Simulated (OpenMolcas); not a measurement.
# Pa³⁺ among point charges: CASSCF and CASPT2 levels and susceptibility, part 2 of 2

How does a field of 2 point charges split the states of Pa³⁺, and what χT follows?

OpenMolcas 26.06; ANO-RCC-VDZP, DKH2, active space 2 electrons in 7 orbitals (5f), orbitals: highest spin of each parity. Surroundings: 2 point charges of -1.5 e arranged as a linear pair (D∞h), 2.2 Å from the ion.

### Step 8. Results

The summary covers parts 1 to 2.

```
                                            quantity                                                                        value
                                              method  SS-CASPT2, IPEA 0.25, imaginary shift 0.1 (closed shells correlated: 6s 6p)
                              spin-free ground state                                               3H, 2-fold in its orbital part
first state of the same spin within the active space                                                          3Sigma at 2140 cm⁻¹
                                        lowest level                                                 2-fold, g = 0.00, 0.00, 6.20
                                          next level                                                                  2172.9 cm⁻¹
                                         χT at 300 K                                                               1.27 cm³ K/mol
                           effective moment at 300 K                                                                      3.19 μB
```

Cost by method:

```
                                              method  time of its own steps  time with the reference
                                           A. CASSCF                  8.4 s                    8.4 s
B. SS-CASPT2, IPEA 0.25, imaginary shift 0.1, +6s 6p                   11 s                     20 s
```

Times are of one thread on a shared host.

What this shows: The spin-free ground state (3H) comes to 100 % from free-ion H terms and keeps the highest spin of the shell. The singlets rest on orbitals optimised for another spin in at least one step, which raises them against the optimised states. Not all states of the active space went into the spin-orbit step. This is an electrostatic model: the charges have no orbitals.

Run times: of two timed runs behind this, the shorter needed 8.4 s of wall time and the longer 11 s, on one thread of Arm Neoverse V2. Launch command: `OMP_NUM_THREADS=1 MOLCAS_MEM=2252 MOLCAS_PROJECT=a pymolcas a.inp > a.log`. The machines were shared, so the times are rough.
